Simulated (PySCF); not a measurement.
# SF₆: electronic excitations at several levels of theory

Aim: compute the electronic excitations of SF₆ (`F[S@OH5](F)(F)(F)(F)F`) at several levels, and see how far they spread and what each costs.

The runs use PySCF 2.14.0, with density-fitted response routines of our own; the level of theory stands in each step. All values are computed, except where a source is named. Atoms count from 0, in the outputs and in this text.

**What was measured.**

From NIST CCCBDB Release 22 (SRD 101), experimental polarizabilities, for the gas: polarisability 4.49 Å³.

The runs below are set against these values where they give the same quantity.

### 1 The molecule as given

7 atoms, charge 0, multiplicity 1; geometry from: GFN2-xTB.

Bonds of the start (Å): F0–S1 1.59, S1–F2 1.59, S1–F3 1.59, S1–F4 1.59, S1–F5 1.59, S1–F6 1.59.

### 2 Geometry optimisation at PBE0-D3(BJ)/def2-SVP

The job: settings as JSON, then the geometry in Å.

```
{"job": {"xc": "PBE0", "basis": "def2-SVP", "d3": "d3bj", "grid": 1, "kind": "geom"}, "charge": 0, "multiplicity": 1}
F     -0.382042    -1.108974    -0.954322
S      0.001339     0.002129     0.116962
F      1.542895    -0.221009    -0.204582
F      0.075516    -1.113719     1.247950
F     -0.073379     1.117894    -1.013708
F      0.385874     1.113425     1.187849
F     -1.540209     0.224969     0.438214
```

What it wrote:

```text
step   0  E = -995.83923918  max force = 0.007687
step   1  E = -995.83890789  max force = 0.009789
step   2  E = -995.83932488  max force = 0.007150
step   3  E = -995.83930062  max force = 0.007720
step   4  E = -995.83941832  max force = 0.006378
step   5  E = -995.83946752  max force = 0.004966
step   6  E = -995.83959098  max force = 0.003833
step   7  E = -995.83964214  max force = 0.003135
step   8  E = -995.83968545  max force = 0.002392
step   9  E = -995.83970521  max force = 0.001376
step  10  E = -995.83972209  max force = 0.000752
step  11  E = -995.83970654  max force = 0.001621
step  12  E = -995.83972828  max force = 0.000679
step  13  E = -995.83971796  max force = 0.001428
step  14  E = -995.83973215  max force = 0.000408
optimisation converged
```

Run time: 56 s. Hardware: 1 thread, shared host.

Along the way: (the energy doesn't fall at every step)

```
step  energy from step 0 (eV)  largest force component (eV/Å)
   0                   0.0000                          0.3953
   1                   0.0090                          0.5034
   2                  -0.0023                          0.3677
   3                  -0.0017                          0.3970
   4                  -0.0049                          0.3280
   5                  -0.0062                          0.2554
   6                  -0.0096                          0.1971
   7                  -0.0110                          0.1612
   8                  -0.0121                          0.1230
   9                  -0.0127                          0.0708
  10                  -0.0131                          0.0387
  11                  -0.0127                          0.0834
  12                  -0.0133                          0.0349
  13                  -0.0130                          0.0734
  14                  -0.0134                          0.0210
```

Close pairs (by a distance rule), those that changed most:

```csv
bond,before (Å),after (Å),change (Å)
S1–F2,1.590,1.581,-0.010
S1–F5,1.590,1.581,-0.010
S1–F6,1.590,1.581,-0.009
S1–F3,1.591,1.581,-0.009
F0–S1,1.590,1.581,-0.009
S1–F4,1.590,1.581,-0.009
```

The next job starts from the end point, and lists it.

```
                         at the end point                value
  point group (found at 0.08 Å tolerance)                   Oh
rotational constants (GHz, main isotopes)  2.662, 2.661, 2.659
                        dipole moment (D)                 0.00
```

### 3 TDDFT and polarisability: PBE0/def2-TZVP

The job: settings as JSON, then the geometry in Å.

```
{"job": {"kind": "uv", "xc": "PBE0", "basis": "def2-TZVP"}, "charge": 0, "multiplicity": 1}
F      0.748214     0.890050    -0.956311
S      0.000505     0.002158     0.116968
F     -1.053797    -0.430702    -0.978394
F     -0.909097     1.236188     0.503608
F      0.910186    -1.231828    -0.269796
F     -0.748201    -0.886390     1.189086
F      1.054048     0.434900     1.213282
```

Method: TDDFT PBE0/def2-TZVP, vertical, gas phase, core orbitals frozen in the response.

What it wrote:

```text
coarse grid: 8144 points
cycle   1  E = -996.4829871580  dE =  1.826e+00  |g| = 1.333e+00  |ddm| = 2.853e+00
cycle   2  E = -996.0553931265  dE =  4.276e-01  |g| = 2.232e+00  |ddm| = 1.962e+00
cycle   3  E = -996.7575658217  dE = -7.022e-01  |g| = 2.345e-02  |ddm| = 1.230e+00
cycle   4  E = -996.7576293500  dE = -6.353e-05  |g| = 5.120e-03  |ddm| = 1.868e-02
cycle   5  E = -996.7576341365  dE = -4.786e-06  |g| = 1.644e-03  |ddm| = 5.503e-03
final grid: 81376 points
cycle   6  E = -996.7814500860  dE = -5.412e-05  |g| = 6.554e-03  |ddm| = 2.604e-02
cycle   7  E = -996.7814442001  dE =  5.886e-06  |g| = 8.817e-03  |ddm| = 7.771e-03
cycle   8  E = -996.7814554046  dE = -1.120e-05  |g| = 8.218e-04  |ddm| = 4.910e-03
cycle   9  E = -996.7814554806  dE = -7.605e-08  |g| = 2.634e-04  |ddm| = 4.181e-04
cycle  10  E = -996.7814554901  dE = -9.530e-09  |g| = 9.645e-05  |ddm| = 1.757e-04
cycle  11  E = -996.7814554914  dE = -1.245e-09  |g| = 1.532e-05  |ddm| = 4.754e-05
cycle  12  E = -996.7814554914  dE = -3.547e-11  |g| = 7.144e-07  |ddm| = 9.341e-06
converged SCF energy = -996.7814554914

Static polarisability (au): isotropic 26.298, principal 26.284 26.298 26.313

Singlet excitations
state   eV       nm        f      main configurations
  1   8.7017    142.5   0.00000   H->L 0.99
  2   8.7023    142.5   0.00000   H-1->L 0.99
  3   8.7024    142.5   0.00000   H-2->L 0.99
  4   9.8098    126.4   0.00000   H-3->L 0.98
  5   9.8132    126.3   0.00000   H-4->L 0.98
  6   9.8146    126.3   0.00000   H-5->L 0.98
  7  10.1502    122.1   0.06350   H-6->L 0.98
  8  10.1523    122.1   0.06366   H-7->L 0.98
  9  10.1551    122.1   0.06378   H-8->L 0.98
 10  12.1543    102.0   0.00000   H-9->L 0.94

Triplet excitations (Tamm-Dancoff, eV): 8.2053 8.2056 8.2060 9.2919
```

It took 35 s on 1 thread, shared host.

The orbitals next to the gap, with their largest atomic shares:

| orbital | eV | atoms |
| --- | --- | --- |
| HOMO−3 | -13.54 | F4 21 %, F3 21 %, F5 15 % |
| HOMO−2 | -12.41 | F2 25 %, F5 25 %, F0 25 % |
| HOMO−1 | -12.41 | F2 25 %, F3 25 %, F6 25 % |
| HOMO | -12.41 | F5 25 %, F3 25 %, F4 25 % |
| LUMO | -1.62 | S1 36 %, F6 11 %, F0 11 % |
| LUMO+1 | 3.18 | S1 55 %, F5 11 %, F0 11 % |
| LUMO+2 | 3.19 | S1 55 %, F3 16 %, F4 16 % |

With each of the 10 states as a Gaussian band of 0.4 eV half-width at 1/e, the curve within the window shown has maxima at 122 nm (ε 7,700) L/(mol cm). Beyond the last state computed it falls off for lack of states. The curve at chosen wavelengths:

| nm | ε (L/mol/cm) |
| --- | --- |
| 100 | 0 |
| 102 | 0 |
| 104 | 0 |
| 106 | 0 |
| 108 | 0 |
| 111 | 12 |
| 113 | 116 |
| 115 | 654 |
| 117 | 2250 |
| 119 | 4963 |
| 121 | 7315 |
| 123 | 7481 |
| 125 | 5494 |
| 128 | 1987 |
| 130 | 726 |
| 132 | 210 |
| 134 | 49 |
| 136 | 9 |
| 138 | 2 |
| 140 | 0 |
| 142 | 0 |
| 145 | 0 |
| 147 | 0 |
| 149 | 0 |
| 151 | 0 |
| 153 | 0 |

Further results of this job:

```csv
property,computed,measured
dipole moment (D),0.00,–
polarisability (Å³),3.90,4.49
HOMO–LUMO gap (eV),10.79,–
−ε(HOMO) (eV),12.41,–
```

Measured: gas; NIST CCCBDB Release 22 (SRD 101), experimental polarizabilities.

### 4 Ultraviolet spectrum: PBE0/aug-cc-pVDZ

Settings changed since step 3:

```diff
@@ -1,2 +1,2 @@
-{"job": {"kind": "uv", "xc": "PBE0", "basis": "def2-TZVP"}, "charge": 0, "multiplicity": 1}
+{"job": {"kind": "uv", "xc": "PBE0", "basis": "aug-cc-pVDZ"}, "charge": 0, "multiplicity": 1}
 F      0.748214     0.890050    -0.956311
```

Level: TDDFT PBE0/aug-cc-pVDZ, vertical, gas phase, core orbitals frozen in the response.

What it wrote:

```text
coarse grid: 8144 points
cycle   1  E = -996.2539040746  dE =  1.913e+00  |g| = 1.235e+00  |ddm| = 4.274e+00
cycle   2  E = -995.9443018581  dE =  3.096e-01  |g| = 1.900e+00  |ddm| = 4.637e+00
cycle   3  E = -996.5212146565  dE = -5.769e-01  |g| = 2.159e-02  |ddm| = 2.750e+00
cycle   4  E = -996.5212736782  dE = -5.902e-05  |g| = 1.434e-02  |ddm| = 6.188e-02
cycle   5  E = -996.5213076368  dE = -3.396e-05  |g| = 9.576e-04  |ddm| = 1.997e-02
cycle   6  E = -996.5213077425  dE = -1.058e-07  |g| = 5.850e-04  |ddm| = 1.586e-03
final grid: 81376 points
cycle   7  E = -996.5246787619  dE = -3.109e-05  |g| = 2.376e-03  |ddm| = 4.806e-02
cycle   8  E = -996.5246788076  dE = -4.571e-08  |g| = 2.203e-03  |ddm| = 6.492e-03
cycle   9  E = -996.5246796306  dE = -8.229e-07  |g| = 5.720e-04  |ddm| = 3.783e-03
cycle  10  E = -996.5246796780  dE = -4.745e-08  |g| = 1.199e-04  |ddm| = 6.661e-04
cycle  11  E = -996.5246796800  dE = -1.944e-09  |g| = 6.048e-05  |ddm| = 2.065e-04
cycle  12  E = -996.5246796805  dE = -5.662e-10  |g| = 3.955e-06  |ddm| = 6.752e-05
converged SCF energy = -996.5246796805

Static polarisability (au): isotropic 30.236, principal 30.223 30.237 30.249

Singlet excitations
state   eV       nm        f      main configurations
  1   8.3105    149.2   0.00000   H->L 0.98
  2   8.3110    149.2   0.00000   H-1->L 0.95
  3   8.3111    149.2   0.00000   H-2->L 0.95
  4   9.4011    131.9   0.00000   H-3->L 0.98
  5   9.4044    131.8   0.00000   H-4->L 0.98
  6   9.4059    131.8   0.00000   H-5->L 0.98
  7   9.7315    127.4   0.06944   H-6->L 0.98
  8   9.7334    127.4   0.06960   H-7->L 0.97
  9   9.7362    127.3   0.06970   H-8->L 0.97
 10  11.6856    106.1   0.00000   H-9->L 0.93

Triplet excitations (Tamm-Dancoff, eV): 7.8239 7.8242 7.8245 8.9007
```

Run time: 23 s. Hardware: 1 thread, shared host.

This run: HOMO -12.45 eV, LUMO -2.11 eV; lowest singlet 8.31 eV.

### 5 Excited states and response: PBE0/def2-TZVPD

Settings changed since step 4:

```diff
@@ -1,2 +1,2 @@
-{"job": {"kind": "uv", "xc": "PBE0", "basis": "aug-cc-pVDZ"}, "charge": 0, "multiplicity": 1}
+{"job": {"kind": "uv", "xc": "PBE0", "basis": "def2-TZVPD"}, "charge": 0, "multiplicity": 1}
 F      0.748214     0.890050    -0.956311
```

Method: TDDFT PBE0/def2-TZVPD, vertical, gas phase, core orbitals frozen in the response.

What it wrote:

```text
coarse grid: 8144 points
cycle   1  E = -996.4860124121  dE =  1.838e+00  |g| = 1.336e+00  |ddm| = 2.279e+00
cycle   2  E = -996.0537930039  dE =  4.322e-01  |g| = 2.242e+00  |ddm| = 2.341e+00
cycle   3  E = -996.7615969962  dE = -7.078e-01  |g| = 2.346e-02  |ddm| = 1.525e+00
cycle   4  E = -996.7616591638  dE = -6.217e-05  |g| = 5.489e-03  |ddm| = 3.350e-02
cycle   5  E = -996.7616646706  dE = -5.507e-06  |g| = 1.944e-03  |ddm| = 7.593e-03
final grid: 81376 points
cycle   6  E = -996.7854545152  dE = -5.653e-05  |g| = 6.558e-03  |ddm| = 6.171e-02
cycle   7  E = -996.7854487743  dE =  5.741e-06  |g| = 8.741e-03  |ddm| = 9.293e-03
cycle   8  E = -996.7854598580  dE = -1.108e-05  |g| = 9.111e-04  |ddm| = 5.629e-03
cycle   9  E = -996.7854599534  dE = -9.547e-08  |g| = 2.699e-04  |ddm| = 4.840e-04
cycle  10  E = -996.7854599634  dE = -9.990e-09  |g| = 1.071e-04  |ddm| = 1.992e-04
cycle  11  E = -996.7854599650  dE = -1.548e-09  |g| = 1.610e-05  |ddm| = 5.223e-05
cycle  12  E = -996.7854599650  dE = -4.002e-11  |g| = 7.397e-07  |ddm| = 9.066e-06
converged SCF energy = -996.7854599650

Static polarisability (au): isotropic 30.887, principal 30.875 30.887 30.899

Singlet excitations
state   eV       nm        f      main configurations
  1   8.6317    143.6   0.00000   H->L 0.98
  2   8.6322    143.6   0.00000   H-1->L 0.98
  3   8.6324    143.6   0.00000   H-2->L 0.98
  4   9.7420    127.3   0.00000   H-3->L 0.97
  5   9.7455    127.2   0.00000   H-4->L 0.97
  6   9.7468    127.2   0.00000   H-5->L 0.97
  7  10.0697    123.1   0.07260   H-6->L 0.97
  8  10.0717    123.1   0.07278   H-7->L 0.97
  9  10.0746    123.1   0.07290   H-8->L 0.97
 10  11.9919    103.4   0.00000   H-9->L 0.93

Triplet excitations (Tamm-Dancoff, eV): 8.1495 8.1497 8.1502 9.2418
```

It took 52 s on 1 thread, shared host.

This run: HOMO -12.44 eV, LUMO -1.79 eV; lowest singlet 8.63 eV.

### 6 Excited states and response: PBE0/6-31+G*

Settings changed since step 5:

```diff
@@ -1,2 +1,2 @@
-{"job": {"kind": "uv", "xc": "PBE0", "basis": "def2-TZVPD"}, "charge": 0, "multiplicity": 1}
+{"job": {"kind": "uv", "xc": "PBE0", "basis": "6-31+G*"}, "charge": 0, "multiplicity": 1}
 F      0.748214     0.890050    -0.956311
```

Method: TDDFT PBE0/6-31+G*, vertical, gas phase, core orbitals frozen in the response.

What it wrote:

```text
coarse grid: 8144 points
cycle   1  E = -996.1603300578  dE =  1.901e+00  |g| = 1.213e+00  |ddm| = 3.569e+00
cycle   2  E = -995.8533002038  dE =  3.070e-01  |g| = 1.878e+00  |ddm| = 3.247e+00
cycle   3  E = -996.4261991104  dE = -5.729e-01  |g| = 2.824e-02  |ddm| = 1.899e+00
cycle   4  E = -996.4263034640  dE = -1.044e-04  |g| = 1.848e-02  |ddm| = 5.505e-02
cycle   5  E = -996.4263624593  dE = -5.900e-05  |g| = 7.470e-04  |ddm| = 1.498e-02
cycle   6  E = -996.4263625084  dE = -4.907e-08  |g| = 6.052e-04  |ddm| = 1.385e-03
final grid: 81376 points
cycle   7  E = -996.4438181259  dE = -2.905e-05  |g| = 2.410e-03  |ddm| = 3.319e-02
cycle   8  E = -996.4438184596  dE = -3.337e-07  |g| = 2.022e-03  |ddm| = 4.714e-03
cycle   9  E = -996.4438191794  dE = -7.198e-07  |g| = 5.501e-04  |ddm| = 2.389e-03
cycle  10  E = -996.4438192244  dE = -4.508e-08  |g| = 1.103e-04  |ddm| = 4.448e-04
cycle  11  E = -996.4438192263  dE = -1.834e-09  |g| = 4.041e-05  |ddm| = 1.138e-04
cycle  12  E = -996.4438192265  dE = -2.640e-10  |g| = 5.063e-06  |ddm| = 3.639e-05
converged SCF energy = -996.4438192265

Static polarisability (au): isotropic 27.985, principal 27.971 27.985 27.999

Singlet excitations
state   eV       nm        f      main configurations
  1   8.3310    148.8   0.00000   H->L 0.98
  2   8.3315    148.8   0.00000   H-1->L 0.96
  3   8.3316    148.8   0.00000   H-2->L 0.96
  4   9.4086    131.8   0.00000   H-3->L 0.98
  5   9.4119    131.7   0.00000   H-4->L 0.98
  6   9.4135    131.7   0.00000   H-5->L 0.98
  7   9.7477    127.2   0.07263   H-6->L 0.98
  8   9.7497    127.2   0.07279   H-7->L 0.97
  9   9.7525    127.1   0.07289   H-8->L 0.97
 10  11.7500    105.5   0.00000   H-9->L 0.93

Triplet excitations (Tamm-Dancoff, eV): 7.8437 7.8441 7.8444 8.9074
```

Wall time 15 s (1 thread, shared host).

In short: HOMO -12.56 eV, LUMO -2.19 eV; lowest singlet 8.33 eV.

### 7 Comparing the runs: electronic excitations

Excitations and ground-state properties, with basis size and wall time:

| run | lowest singlet (eV) | brightest (eV) | f | gap (eV) | α (Å³) | μ (D) | functions | time |
| --- | --- | --- | --- | --- | --- | --- | --- | --- |
| PBE0/def2-TZVP | 8.70 | 10.16 | 0.064 | 10.79 | 3.90 | 0.00 | 223 | 35 s |
| PBE0/aug-cc-pVDZ | 8.31 | 9.74 | 0.070 | 10.34 | 4.48 | 0.00 | 165 | 23 s |
| PBE0/def2-TZVPD | 8.63 | 10.07 | 0.073 | 10.66 | 4.58 | 0.00 | 286 | 52 s |
| PBE0/6-31+G* | 8.33 | 9.75 | 0.073 | 10.37 | 4.15 | 0.00 | 130 | 15 s |

Measured polarisability: 4.49 Å³ (gas; NIST CCCBDB Release 22 (SRD 101), experimental polarizabilities).

### 8 Outcome

| quantity | value |
| --- | --- |
| point group | Oh |
| rotational constants (main isotopes) | 2.66, 2.66, 2.66 GHz |
| lowest singlet (PBE0/def2-TZVP) | 8.70 eV (142 nm), f = 0.000 |
| brightest single state of those computed | state 9, 10.16 eV, f = 0.064 |
| lowest triplet | 8.21 eV |
| range of the lowest singlet | 8.31 to 8.70 eV |

Single values in the summary come from the first run of each kind that ended normally (PBE0/def2-TZVP), which need not be the best level. Over 14 steps the energy fell by 0.013 eV; of the close pairs, S1–F2 changed most, 1.590 to 1.581 Å. No frequency check was run at this level, so the end point may be a saddle. The first singlet state (HOMO→LUMO 0.99) lies at 8.70 eV and is dark; of the 10 states computed, the strongest absorption comes from states 7 to 9 together at 10.16 eV. The lowest triplet lies 0.50 eV below the lowest singlet (triplets in Tamm-Dancoff, singlets in full TDDFT). The basis of PBE0/def2-TZVP has no diffuse functions, so Rydberg states are missing and the high states are unreliable. The polarisability is 13 % below the measured 4.49 Å³. The lowest singlet runs from 8.31 eV (PBE0/aug-cc-pVDZ) to 8.70 eV (PBE0/def2-TZVP), while the orbital gap spans 10.34 to 10.79 eV. The lowest state need not be the same one in every run. For the measured polarisability, PBE0/aug-cc-pVDZ misses least (0.01 Å³, 23 s) and PBE0/def2-TZVP most (0.59 Å³, 35 s); the quickest, PBE0/6-31+G*, misses by 0.34 Å³ in 15 s. One molecule ranks no method: errors cancel, and vibration and temperature are missing from all runs.
